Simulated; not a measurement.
**YCu2S2: convergence with smearing width**

Crystal: YCu2S2.

```xyz
5
Lattice="3.9274 0.0000 0.0000 -1.9637 3.4012 0.0000 0.0000 0.0000 6.4141" Properties=species:S:1:pos:R:3 pbc="T T T"
Y     0.0000    0.0000    0.0000
Cu    0.0000    2.2675    2.1913
Cu    1.9637    1.1337    4.2228
S     0.0000    2.2675    4.6990
S     1.9637    1.1337    1.7151
```

The cell comes from a database or a generator and needn't be the stable form of this composition.

| Property | Result |
| --- | --- |
| Program | unnamed code |
| Task | convergence study |
| Functional | PBE |
| Potentials or basis | built-in PAW |
| Cutoff | 420 eV (not typed: the program's choice for these potentials) |
| k mesh | 7 × 7 × 4 |
| Occupations | methfessel-paxton, width 0.3 eV |
| Spin | no spin polarisation |

These are the settings of the first run; the series varies smearing width, with any setting tied to it.

Hardware: 2 threads of Arm Neoverse V2, with other jobs on the host.

```tsv
smearing width	energy less the tightest run, at zero smearing (meV/atom)	pressure (GPa)	largest force (eV/Å)	SCF cycles	CPU time (s)	peak memory (GiB)
0.3 eV	-0.13	0.32	0.088	8	4.9	0.4
0.2 eV	-0.41	0.26	0.093	8	4.8	0.4
0.15 eV	-0.41	0.22	0.091	8	4.9	0.4
0.1 eV	-0.26	0.20	0.092	8	5.1	0.39
0.05 eV	-0.06	0.18	0.093	9	5.2	0.4
0.025 eV	0.00	0.17	0.095	9	5.6	0.4
0.01 eV	0.00	0.16	0.097	9	5.2	0.39
0.005 eV	0.00	0.16	0.097	10	5.6	0.4
```

Against the tightest run, the energy stays within 1 meV/atom from 0.3 eV on; the pressure stays within 0.1 GPa from 0.2 eV on; the largest force stays within 0.005 eV/Å from 0.05 eV on. Narrower smearing needs a denser k mesh, so at a fixed mesh the narrowest width isn't the most accurate. The tightest run that finished is the yardstick and may itself not be fully converged.

Caveat, for the tightest run too: the run has no spin polarisation.
